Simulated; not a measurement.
# Ti: element swaps in one structure, part 2 of 3

Aim: put other elements on the sites of Ti (Ti → Hf; Ti → Ge), relax each crystal within the symmetry of the start, and see how size, gap and stability follow.

DFT PBEsol, scalar-relativistic, plane waves, PAW.

## 5. The relaxation (Hf)

Input file input.yaml:

```yaml
crystal:
  lattice:
    - [4.911093399, 0.0, 0.0]
    - [-2.4555466995, 4.2531316439, 0.0]
    - [0.0, 0.0, 3.0713821656]
  atoms:
    - { symbol: Hf, position: [0.0, 0.0, 0.0] }
    - { symbol: Hf, position: [0.3333333333, 0.6666666667, 0.5] }
    - { symbol: Hf, position: [0.6666666667, 0.3333333333, 0.5] }
basis:
  ecutwfc: 420
kpoints:
  mp_grid: { grid: [12, 12, 14] }
hamiltonian:
  xc: pbesol
scf:
  occupations: { method: gaussian, width: 0.1 }
output:
  forces: true
  stress: true
  eigenvalues: true
relax:
  adjacent_minimum: "off"
  f_tol: 0.01
  max_steps: 60
  cell: { stress_tol: 0.1 }
```

Started as:

```sh
$ dft run input.yaml --threads 1 --pin off --max-ram 2560MiB --backend cpu --events-out ev --progress --plain --runs-dir out
```

The log of the run (excerpt; [...] marks lines left out):

```text
Warning: RAYON_NUM_THREADS=1 ignored (pool sized by the plan → 1); use --threads N
[...]
Pseudopotentials: kind: paw
Pseudopotential: Hf, paw, valence charge 26, recommended cutoff 420 eV (normal), Hf.paw
Functional definition: PBEsol
[...]
Crystal: 3 atoms, lattice volume = 64.154 Å³
Basis set: ecut = 420 eV, 1229 PW (Γ), exchange–correlation on 72×72×48 points (8 copies of the dense FFT grid, shifted against one another)
[...]
  F+E_penalty+E_count = -46793.98048497 eV   max|allowed force component| = 1.110e-16 eV/Å   (the final SCF, on the basis selected at the relaxed cell)
  cell:  # Å, volume = 64.1495 Å³
    - [4.919073747050869, 0.0, 0.0]
    - [-2.4595368735254346, 4.260042828035161, 0.0]
    - [0.0, 0.0, 3.061229122452968]
  atoms:
    - { symbol: Hf, position: [2.3358930012575796e-36, 3.1446272117826036e-37, 0.0] }
    - { symbol: Hf, position: [0.33333333333333326, 0.6666666666666665, 0.5] }
    - { symbol: Hf, position: [0.6666666666666666, 0.33333333333333326, 0.5] }
```

Wall time 94 s (1 thread of Intel Xeon Platinum 8259CL at 2.50GHz (Skylake/Cascade Lake), shared host); peak memory 0.67 GiB.

Step by step:

| step | E - E(step 1) (eV/cell) | largest force component (eV/Å) | pressure (GPa) | volume (Å³) |
| --- | --- | --- | --- | --- |
| 1 | 0.0000 | 0.0000 | -0.01 | 64.15 |
| 2 | 0.0004 | 0.0000 | 0.22 | 64.04 |
| 3 | -0.0007 | 0.0000 | 0.01 | 64.15 |
| 4 | -0.0007 | 0.0000 | 0.01 | 64.15 |

Step 1 is the start. Step 4 repeats the geometry before it on a plane-wave basis chosen anew for that cell, so its energy need not be comparable with the rows above. Step 2 was tried and not accepted.

|  | before | after | change |
| --- | --- | --- | --- |
| a (Å) | 4.911 | 4.919 | +0.2 % |
| b (Å) | 4.911 | 4.919 | +0.2 % |
| c (Å) | 3.071 | 3.061 | -0.3 % |
| volume (Å³/atom) | 21.38 | 21.38 | 0.0 % |
| shortest distance (Å) | 2.835 | 2.840 | +0.2 % |
| space group (0.01 Å) | P6/mmm | P6/mmm | same |

The run keeps the 24 symmetry operations of the start, so it could not have lowered the symmetry.

## 6. Ti → Ge: the starting cell

Ge starts from the relaxed positions of Ti, with all lengths scaled by 0.823, a guess from tabulated radii.

## 7. Probe: one point at the start (Ge)

Input file input.yaml:

```yaml
crystal:
  lattice:
    - [3.7157173705, 0.0, 0.0]
    - [-1.8578586852, 3.2179056361, 0.0]
    - [0.0, 0.0, 2.303180096]
  atoms:
    - { symbol: Ge, position: [0.0, 0.0, 0.0] }
    - { symbol: Ge, position: [0.3333333333, 0.6666666667, 0.5] }
    - { symbol: Ge, position: [0.6666666667, 0.3333333333, 0.5] }
basis:
  ecutwfc: 420
kpoints:
  mp_grid: { grid: [6, 6, 8] }
hamiltonian:
  xc: pbesol
scf:
  occupations: { method: gaussian, width: 0.1 }
output:
  forces: true
  stress: true
  eigenvalues: true
```

Started as:

```sh
$ dft run input.yaml --threads 1 --pin off --max-ram 2560MiB --backend cpu --events-out ev --progress --plain --runs-dir out
```

The log of the run (excerpt; [...] marks lines left out):

```text
Warning: RAYON_NUM_THREADS=1 ignored (pool sized by the plan → 1); use --threads N
[...]
[... 1 set-up line as earlier in the session ...]
Pseudopotential: Ge, paw, valence charge 14, recommended cutoff 420 eV (normal), Ge.paw
[... 1 set-up line as earlier in the session ...]
[...]
Crystal: 3 atoms, lattice volume = 27.539 Å³
Basis set: ecut = 420 eV, 535 PW (Γ), exchange–correlation on 50×50×32 points (8 copies of the dense FFT grid, shifted against one another)
[...]
Fermi energy:    26.419616 eV
[...]
--- Forces (eV/Å), atoms counted from 1 ---
  atom   1  Ge     0.00000000     0.00000000     0.00000000
  atom   2  Ge     0.00000000     0.00000000    -0.00000000
  atom   3  Ge    -0.00000000    -0.00000000     0.00000000
[...]
--- Stress (GPa, compression-positive) ---
      263.368722       0.000000      -0.000000
        0.000000     263.368722       0.000000
       -0.000000       0.000000     223.541168
  P = ⅓ Tr σ = 250.0929 GPa (2500.929 kbar)
--- Band table (eV; the first three rows and the last of 35) ---
[... band rows left out ...]
[...]
```

Run time: 1.7 s. Hardware: 1 thread of Intel Xeon Platinum 8259CL at 2.50GHz (Skylake/Cascade Lake), shared host; peak memory 0.33 GiB.

Read-out: pressure 250.1 GPa, largest force 0.00 eV/Å, gap on this mesh none (metal). Stress or forces are large, so a loose relaxation on a coarse mesh comes first.

## 8. A loose first relaxation (Ge)

Changes to input.yaml since step 7:

```diff
@@ -21 +21,6 @@
   eigenvalues: true
+relax:
+  adjacent_minimum: "off"
+  f_tol: 0.05
+  max_steps: 60
+  cell: { stress_tol: 0.5 }
```

Started as:

```sh
$ dft run input.yaml --threads 1 --pin off --max-ram 2560MiB --backend cpu --events-out ev --progress --plain --runs-dir out
```

The log of the run:

```text
Warning: RAYON_NUM_THREADS=1 ignored (pool sized by the plan → 1); use --threads N
[... 6 set-up lines as earlier in the session ...]
Crystal: 3 atoms, lattice volume = 27.539 Å³
Basis set: ecut = 420 eV, 535 PW (Γ), exchange–correlation on 50×50×32 points (8 copies of the dense FFT grid, shifted against one another)
Bands: 26, of which v1, the nominal top of the filled ones, is band 21 counted from 1 (20 counted from 0)
[... 1 set-up line as earlier in the session ...]
Space group: P6/mmm (ITA 191), of the structure as read, at distance tolerance 3.0e-5 Å
k-points: 35 of 288
Non-local potential: Ge, projectors of the file, l = 0: 2, l = 1: 2, l = 2: 3, l = 3: 1
[... 1 set-up line as earlier in the session ...]
PAW frozen core: Ge, regenerated for the run's functional, and the local potential with it (the file was generated under x = pbe(κ = 0.804, μ = 0.2195149727645171), c = pbe(β = 0.06672455060314922))
PAW one-centre angular grid: Ge, 590 points (default); XC on 64 Gauss nodes
[... 3 set-up lines as earlier in the session ...]
SCF iter   1: F=—  HF=-12748.345286 eV  |F-HF|=—  |Δ(HF+E_count)|=         —  Δρ=1.79e-2  dr2=4.62e-2  ethr=1.77e-3  ⟨swp⟩=6.5  Hψ=3828  notcnv=0
preconditioner: auto → none  [metal: Δε(μ)=0.106 eV  Ē_g=26.861 eV  σ=0.100 eV  W_gap=0.44  n_scr=8 (ndim 8)  ℏωp=45.9 eV  f_vac=0.000  D(μ)=1.06/eV (n_scr^D=6)  sad-step TF]
SCF iter   2: F=—  HF=-12748.330581 eV  |F-HF|=—  |Δ(HF+E_count)|=   1.47e-2  Δρ=9.26e-3  dr2=1.48e-2  ethr=1.10e-4  ⟨swp⟩=2.7  Hψ=2010  notcnv=0
SCF iter   3: F=—  HF=-12748.324456 eV  |F-HF|=—  |Δ(HF+E_count)|=   6.13e-3  Δρ=2.48e-3  dr2=7.35e-4  ethr=3.52e-5  ⟨swp⟩=2.1  Hψ=1122  notcnv=0
SCF iter   4: F=—  HF=-12748.324010 eV  |F-HF|=—  |Δ(HF+E_count)|=   4.46e-4  Δρ=2.20e-4  dr2=5.36e-6  ethr=1.75e-6  ⟨swp⟩=2.0  Hψ=1626  notcnv=0
SCF iter   5: F=—  HF=-12748.324038 eV  |F-HF|=—  |Δ(HF+E_count)|=   2.83e-5  Δρ=5.13e-5  dr2=2.87e-7  ethr=1.28e-8  ⟨swp⟩=2.0  Hψ=1624  notcnv=0
SCF iter   6: F=—  HF=-12748.324039 eV  |F-HF|=—  |Δ(HF+E_count)|=   7.81e-7  Δρ=1.97e-5  dr2=6.79e-8  ethr=2.38e-10  ⟨swp⟩=6.7  Hψ=4110  notcnv=0
SCF iter   7: F=-12748.324039 eV  HF=-12748.324039 eV  |F-HF|=5.91e-8  |Δ(HF+E_count)|=   3.03e-8  Δρ=9.58e-6  dr2=4.57e-8  ethr=1.62e-10  ⟨swp⟩=5.1  Hψ=3752  notcnv=0
SCF 1 converged in 7 iterations: F = -12748.324039 eV  dr2 = 4.57e-8
relax step   1: F+E_penalty+E_count = -12748.32403887 eV  Δ(F+E_penalty+E_count) = +0.000e0 eV  max|allowed force component| = 3.392e-17 eV/Å  Δτ_max = 0.0000 Å  P = +250.093 GPa  Ω = 27.539 Å³  (7 SCF iters, dr2 threshold 1.00e-7 eV, accepted)
Crystal: 3 atoms, lattice volume = 31.531 Å³
Basis set: ecut = 420 eV, 621 PW (Γ), exchange–correlation on 50×50×32 points (8 copies of the dense FFT grid, shifted against one another)
[... 2 set-up lines as earlier in the session ...]
iter 1 solved again at ethr=3.09e-5 eV; its pass at ethr=3.10e-3 eV (dr2=1.30e-2 eV) is discarded
SCF iter   1: F=—  HF=-12753.175619 eV  |F-HF|=—  |Δ(HF+E_count)|=         —  Δρ=7.70e-3  dr2=1.31e-2  ethr=3.09e-5  ⟨swp⟩=1.4  Hψ=5144  notcnv=0
preconditioner: auto → none  [metal: Δε(μ)=0.051 eV  Ē_g=26.019 eV  σ=0.100 eV  W_gap=0.28  n_scr=8 (ndim 8)  ℏωp=42.9 eV  f_vac=0.000  D(μ)=1.58/eV (n_scr^D=8)]
SCF iter   2: F=—  HF=-12753.175206 eV  |F-HF|=—  |Δ(HF+E_count)|=   4.13e-4  Δρ=3.46e-3  dr2=2.32e-3  ethr=3.09e-5  ⟨swp⟩=2.5  Hψ=1665  notcnv=0
SCF iter   3: F=—  HF=-12753.176846 eV  |F-HF|=—  |Δ(HF+E_count)|=   1.64e-3  Δρ=8.50e-4  dr2=3.18e-4  ethr=5.53e-6  ⟨swp⟩=2.0  Hψ=1662  notcnv=0
SCF iter   4: F=—  HF=-12753.176778 eV  |F-HF|=—  |Δ(HF+E_count)|=   6.76e-5  Δρ=2.76e-4  dr2=1.30e-5  ethr=7.58e-7  ⟨swp⟩=2.0  Hψ=1653  notcnv=0
SCF iter   5: F=—  HF=-12753.176808 eV  |F-HF|=—  |Δ(HF+E_count)|=   3.00e-5  Δρ=5.81e-5  dr2=9.32e-7  ethr=3.08e-8  ⟨swp⟩=2.0  Hψ=1653  notcnv=0
SCF iter   6: F=-12753.176808 eV  HF=-12753.176808 eV  |F-HF|=5.37e-9  |Δ(HF+E_count)|=   7.97e-9  Δρ=9.32e-6  dr2=1.07e-8  ethr=7.14e-10  ⟨swp⟩=5.3  Hψ=4113  notcnv=0
SCF 2 converged in 6 iterations: F = -12753.176808 eV  dr2 = 1.07e-8
relax step   2: F+E_penalty+E_count = -12753.17680801 eV  Δ(F+E_penalty+E_count) = -4.853e0 eV  max|allowed force component| = 8.327e-17 eV/Å  Δτ_max = 0.0000 Å  P = +147.394 GPa  Ω = 31.531 Å³  energy of the carried Pulay correction = -4.321e-3 eV  (6 SCF iters, dr2 threshold 3.00e-7 eV, accepted)
Crystal: 3 atoms, lattice volume = 35.910 Å³
Basis set: ecut = 420 eV, 681 PW (Γ), exchange–correlation on 50×50×32 points (8 copies of the dense FFT grid, shifted against one another)
iter 1 solved again at ethr=2.30e-5 eV; its pass at ethr=3.10e-3 eV (dr2=9.67e-3 eV) is discarded
SCF iter   1: F=—  HF=-12756.263190 eV  |F-HF|=—  |Δ(HF+E_count)|=         —  Δρ=6.37e-3  dr2=9.85e-3  ethr=2.30e-5  ⟨swp⟩=1.7  Hψ=5379  notcnv=0
preconditioner: auto → none  [metal: Δε(μ)=0.033 eV  Ē_g=25.058 eV  σ=0.100 eV  W_gap=0.18  n_scr=8 (ndim 8)  ℏωp=40.2 eV  f_vac=0.000  D(μ)=2.03/eV (n_scr^D=26)]
SCF iter   2: F=—  HF=-12756.263099 eV  |F-HF|=—  |Δ(HF+E_count)|=   9.10e-5  Δρ=2.96e-3  dr2=1.91e-3  ethr=2.30e-5  ⟨swp⟩=2.0  Hψ=1652  notcnv=0
SCF iter   3: F=—  HF=-12756.264016 eV  |F-HF|=—  |Δ(HF+E_count)|=   9.17e-4  Δρ=3.27e-4  dr2=1.54e-5  ethr=4.55e-6  ⟨swp⟩=2.0  Hψ=1653  notcnv=0
SCF iter   4: F=—  HF=-12756.264089 eV  |F-HF|=—  |Δ(HF+E_count)|=   7.29e-5  Δρ=1.16e-4  dr2=3.38e-6  ethr=3.67e-8  ⟨swp⟩=2.0  Hψ=1655  notcnv=0
iter 5 did not close the SCF: its close was put off for the readings that it lacked (scf_convergence_deferred on its scf_iter line)
SCF iter   5: F=-12756.264084 eV  HF=-12756.264084 eV  |F-HF|=1.29e-8  |Δ(HF+E_count)|=   5.16e-6  Δρ=1.28e-5  dr2=2.23e-8  ethr=8.06e-9  ⟨swp⟩=2.0  Hψ=1654  notcnv=0
SCF iter   6: F=-12756.264084 eV  HF=-12756.264084 eV  |F-HF|=7.64e-11  |Δ(HF+E_count)|=   6.08e-9  Δρ=2.22e-6  dr2=7.08e-10  ethr=5.31e-11  ⟨swp⟩=1.4  Hψ=2747  notcnv=0
SCF 3 converged in 6 iterations: F = -12756.264084 eV  dr2 = 7.08e-10
relax step   3: F+E_penalty+E_count = -12756.26408410 eV  Δ(F+E_penalty+E_count) = -3.087e0 eV  max|allowed force component| = 6.476e-17 eV/Å  Δτ_max = 0.0000 Å  P = +83.540 GPa  Ω = 35.910 Å³  energy of the carried Pulay correction = -8.439e-3 eV  (6 SCF iters, dr2 threshold 3.00e-7 eV, accepted)
[... from here on, the SCF cycles and remarks between the steps are left out ...]
relax step   4: F+E_penalty+E_count = -12758.02315556 eV  Δ(F+E_penalty+E_count) = -1.759e0 eV  max|allowed force component| = 2.159e-17 eV/Å  Δτ_max = 0.0000 Å  P = +42.103 GPa  Ω = 40.448 Å³  energy of the carried Pulay correction = -1.214e-2 eV  (6 SCF iters, dr2 threshold 3.00e-7 eV, accepted)
relax step   5: F+E_penalty+E_count = -12758.81771384 eV  Δ(F+E_penalty+E_count) = -7.946e-1 eV  max|allowed force component| = 1.850e-17 eV/Å  Δτ_max = 0.0000 Å  P = +8.283 GPa  Ω = 45.643 Å³  energy of the carried Pulay correction = -1.584e-2 eV  (6 SCF iters, dr2 threshold 3.00e-7 eV, accepted)
relax step   6: F+E_penalty+E_count = -12758.85440674 eV  Δ(F+E_penalty+E_count) = -3.669e-2 eV  max|allowed force component| = 6.939e-18 eV/Å  Δτ_max = 0.0000 Å  P = -0.097 GPa  Ω = 47.126 Å³  energy of the carried Pulay correction = -1.681e-2 eV  (6 SCF iters, dr2 threshold 3.00e-7 eV, accepted)
relax step   7: F+E_penalty+E_count = -12759.38460453 eV  Δ(F+E_penalty+E_count) = -5.302e-1 eV  max|allowed force component| = 1.002e-17 eV/Å  Δτ_max = 0.0000 Å  P = +16.632 GPa  Ω = 47.126 Å³  stress off target by 1.80e1 GPa  SCF on the basis re-selected at this cell (its energy is not comparable with the rows above)  (6 SCF iters)
relax step   8: F+E_penalty+E_count = -12759.62512625 eV  Δ(F+E_penalty+E_count) = -2.405e-1 eV  max|allowed force component| = 3.547e-17 eV/Å  Δτ_max = 0.0000 Å  P = +8.590 GPa  Ω = 50.220 Å³  energy of the carried Pulay correction = -1.247e-3 eV  (6 SCF iters, dr2 threshold 3.00e-7 eV, accepted)
relax step   9: F+E_penalty+E_count = -12759.73900798 eV  Δ(F+E_penalty+E_count) = -1.139e-1 eV  max|allowed force component| = 5.397e-17 eV/Å  Δτ_max = 0.0000 Å  P = -1.438 GPa  Ω = 56.057 Å³  energy of the carried Pulay correction = -4.727e-3 eV  (6 SCF iters, dr2 threshold 3.00e-7 eV, accepted)
relax step  10: F+E_penalty+E_count = -12759.74406241 eV  Δ(F+E_penalty+E_count) = -5.054e-3 eV  max|allowed force component| = 1.850e-17 eV/Å  Δτ_max = 0.0000 Å  P = +0.496 GPa  Ω = 54.679 Å³  energy of the carried Pulay correction = -3.957e-3 eV  (6 SCF iters, dr2 threshold 3.00e-7 eV, accepted)
relax step  11: F+E_penalty+E_count = -12759.74440256 eV  Δ(F+E_penalty+E_count) = -3.401e-4 eV  max|allowed force component| = 1.927e-18 eV/Å  Δτ_max = 0.0000 Å  P = -0.008 GPa  Ω = 55.025 Å³  energy of the carried Pulay correction = -4.153e-3 eV  (6 SCF iters, dr2 threshold 3.00e-7 eV, accepted)
iter 1 solved again at ethr=3.89e-7 eV; its pass at ethr=3.10e-3 eV (dr2=1.63e-4 eV) is discarded
SCF iter   1: F=—  HF=-12759.740976 eV  |F-HF|=—  |Δ(HF+E_count)|=         —  Δρ=3.65e-3  dr2=1.62e-4  ethr=3.89e-7  ⟨swp⟩=3.6  Hψ=5498  notcnv=0
preconditioner: auto → none  [insulator: Δε(μ)=0.145 eV  Ē_g=22.685 eV  σ=0.100 eV  W_gap=0.66  n_scr=8 (ndim 8)  ℏωp=32.4 eV  f_vac=0.000  D(μ)=1.09/eV (n_scr^D=6)  ε∞_Penn≈3.0]
SCF iter   2: F=—  HF=-12759.746269 eV  |F-HF|=—  |Δ(HF+E_count)|=   5.29e-3  Δρ=1.82e-3  dr2=4.05e-5  ethr=3.85e-7  ⟨swp⟩=2.0  Hψ=999  notcnv=0
SCF iter   3: F=—  HF=-12759.747779 eV  |F-HF|=—  |Δ(HF+E_count)|=   1.51e-3  Δρ=7.39e-5  dr2=9.44e-7  ethr=9.65e-8  ⟨swp⟩=2.0  Hψ=1600  notcnv=0
SCF iter   4: F=—  HF=-12759.747780 eV  |F-HF|=—  |Δ(HF+E_count)|=   8.75e-7  Δρ=3.81e-6  dr2=9.55e-9  ethr=2.25e-9  ⟨swp⟩=2.0  Hψ=1653  notcnv=0
iter 5 did not close the SCF: its close was put off for the readings that it lacked (scf_convergence_deferred on its scf_iter line)
SCF iter   5: F=-12759.747780 eV  HF=-12759.747780 eV  |F-HF|=5.04e-10  |Δ(HF+E_count)|=   2.81e-9  Δρ=1.41e-6  dr2=1.17e-9  ethr=2.27e-11  ⟨swp⟩=1.9  Hψ=1030  notcnv=0
SCF iter   6: F=-12759.747780 eV  HF=-12759.747780 eV  |F-HF|=7.28e-12  |Δ(HF+E_count)|=  3.06e-10  Δρ=2.92e-7  dr2=4.11e-11  ethr=2.78e-12  ⟨swp⟩=2.0  Hψ=2798  notcnv=0
SCF 12 converged in 6 iterations: F = -12759.747780 eV  dr2 = 4.11e-11
relax step  12: F+E_penalty+E_count = -12759.74777963 eV  Δ(F+E_penalty+E_count) = -3.377e-3 eV  max|allowed force component| = 4.626e-18 eV/Å  Δτ_max = 0.0000 Å  P = +0.063 GPa  Ω = 55.025 Å³  stress off target by 1.05e-1 GPa  SCF on the basis re-selected at this cell (its energy is not comparable with the rows above)  (6 SCF iters)
basis re-selected at this cell: Δ(F+E_penalty+E_count) = -3.377e-3 eV, ΔP = +0.071 GPa vs the last step (what re-selecting the basis moved, of the pressure what is left beyond the Pulay correction that the steps carried, after the strain that the cell walked since its last selection, with what the two solves' SCF thresholds leave and, on support functions, any second-order correction that the steps lacked; it is no measure of the basis error at this ecutwfc). This SCF's stress stands 1.05e-1 GPa from its target on what of the cell is left free (relax.cell.stress_tol is 5.00e-1 GPa) and its largest allowed force component is 4.63e-18 eV/Å (relax.f_tol is 5.00e-2 eV/Å): within both
SCF converged after 6 iterations
Free energy (F): -12759.747780 eV
Harris-Foulkes:  -12759.747780 eV  (|F-HF|=7.28e-12)
Internal energy: -12759.742298 eV  (E = F + TS)
E sigma→0 (E₀):  -12759.745039 eV
Entropy (-TS):   -0.005482 eV (-1.827 meV/atom)
Fermi energy:    11.410368 eV
--- Per-component energies (eV) ---
  E_band       = -327.566972
  E_kinetic    = 332.315501
  E_local      = -6331.504751  (includes V_loc(G=0)·N_el)
  E_nonlocal   = 1250.631582
  E_hartree    = 2768.181609
  E_xc         = -225.930453
  E_vxc        = -195.137801  (∫ρ·V_xc dr)
  E_paw        = -5926.758260  (= ΣΔE_a)
  E_vpaw       = -920.235369  (= ΣTr[D̂ρ^β])
  E_aug_tail   = 0.000967  (compensation charges beyond the density's cutoff)
  E_ewald      = -4629.432302
  E_core_change = 2.753809  (= ΣΔE_core)
  E_smearing   = -0.005482  (= −TS)
  E_closure    = 0.000000  (closes the sum)
  Σ components = -12759.747780   (vs F -12759.747780, Δ=0.00e0)
--- Forces (eV/Å), atoms counted from 1 ---
  atom   1  Ge     0.00000000    -0.00000000     0.00000000
  atom   2  Ge     0.00000000     0.00000000     0.00000000
  atom   3  Ge     0.00000000    -0.00000000     0.00000000
  max |Σ_I F_I| component: 1.39e-17 eV/Å
--- Stress (GPa, compression-positive) ---
        0.105271       0.000000       0.000000
        0.000000       0.105271       0.000000
        0.000000       0.000000      -0.021654
  P = ⅓ Tr σ = 0.0630 GPa (0.630 kbar)
--- Band table (eV; the first three rows and the last of 35) ---
  k-point 0: bands = ["-13.4858", "-13.4220", "-13.4220", "-13.3787", "-13.3787", "-13.3422", "-13.2711", "-13.2559", "-13.2559", "-13.2116", "-13.2116", "-13.2029", "-13.2029", "-13.1693", "-13.1693", "-2.0409", "4.8581", "5.1483", "8.0295", "8.0295", "8.1674", "8.1674", "15.8452", "19.6974", "20.6184", "20.6184"]
  k-point 1: bands = ["-13.4630", "-13.4228", "-13.4228", "-13.3888", "-13.3888", "-13.3213", "-13.2553", "-13.2553", "-13.2478", "-13.2185", "-13.2185", "-13.2004", "-13.2004", "-13.1762", "-13.1762", "-1.7475", "5.0919", "5.4265", "8.3004", "8.3004", "8.4714", "8.4714", "13.0139", "19.0947", "19.2260", "20.1897"]
  k-point 2: bands = ["-13.4254", "-13.4254", "-13.4123", "-13.4123", "-13.4079", "-13.2709", "-13.2539", "-13.2539", "-13.2343", "-13.2343", "-13.2007", "-13.2007", "-13.1914", "-13.1874", "-13.1874", "-0.8692", "5.6555", "6.2630", "9.0750", "9.0750", "9.3735", "9.3735", "9.5946", "15.6735", "15.7937", "18.2074"]
  k-point 34: bands = ["-13.4366", "-13.4366", "-13.4161", "-13.4161", "-13.3447", "-13.3005", "-13.2678", "-13.2463", "-13.2463", "-13.2440", "-13.2440", "-13.2141", "-13.1422", "-13.1294", "-13.1294", "4.5078", "4.5078", "4.9885", "6.2429", "7.1306", "7.1306", "13.0256", "14.5313", "14.5313", "14.5803", "14.5803"]
--- Relaxed structure (10 steps of the walk, 10 accepted, 2 SCFs on fresh bases) ---
  F+E_penalty+E_count = -12759.74777963 eV   max|allowed force component| = 4.626e-18 eV/Å   (the final SCF, on the basis selected at the relaxed cell)
  cell:  # Å, volume = 55.0250 Å³
    - [4.753090473856835, -3.6926715288582855e-11, -3.15966182449977e-34]
    - [-2.3765452368964377, 4.116297096864297, -1.210190612522628e-33]
    - [1.9585101607507822e-34, -5.8755304822523514e-34, 2.8124009862284667]
  atoms:
    - { symbol: Ge, position: [3.0657639814492745e-34, 1.5170418217848083e-34, -1.8379081735521872e-34] }
    - { symbol: Ge, position: [0.3333333333333333, 0.6666666666666667, 0.5] }
    - { symbol: Ge, position: [0.6666666666666667, 0.33333333333333326, 0.5] }
```

Run time: 26 s. Hardware: 1 thread of Intel Xeon Platinum 8259CL at 2.50GHz (Skylake/Cascade Lake), shared host; peak memory 0.41 GiB.

Step by step:

```csv
step,energy from step 1 (eV/cell),largest force component (eV/Å),pressure (GPa),volume (Å³)
1,0.0000,0.0000,250.09,27.54
2,-4.8528,0.0000,147.39,31.53
3,-7.9400,0.0000,83.54,35.91
4,-9.6991,0.0000,42.10,40.45
5,-10.4937,0.0000,8.28,45.64
6,-10.5304,0.0000,-0.10,47.13
7,-11.0606,0.0000,16.63,47.13
8,-11.3011,0.0000,8.59,50.22
9,-11.4150,0.0000,-1.44,56.06
10,-11.4200,0.0000,0.50,54.68
11,-11.4204,0.0000,-0.01,55.02
12,-11.4237,0.0000,0.06,55.02
```

Step 1 is the start. Steps 7, 12 each repeat the geometry before them on a plane-wave basis chosen anew, so the energy can jump there without any move.

|  | before | after | change |
| --- | --- | --- | --- |
| a (Å) | 3.716 | 4.753 | +27.9 % |
| b (Å) | 3.716 | 4.753 | +27.9 % |
| c (Å) | 2.303 | 2.812 | +22.1 % |
| volume (Å³/atom) | 9.18 | 18.34 | +99.8 % |
| shortest distance (Å) | 2.145 | 2.744 | +27.9 % |
| space group (0.01 Å) | P6/mmm | P6/mmm | same |

The run keeps the 24 symmetry operations of the start, so it could not have lowered the symmetry.

(Part 2 of 3 ends here.)
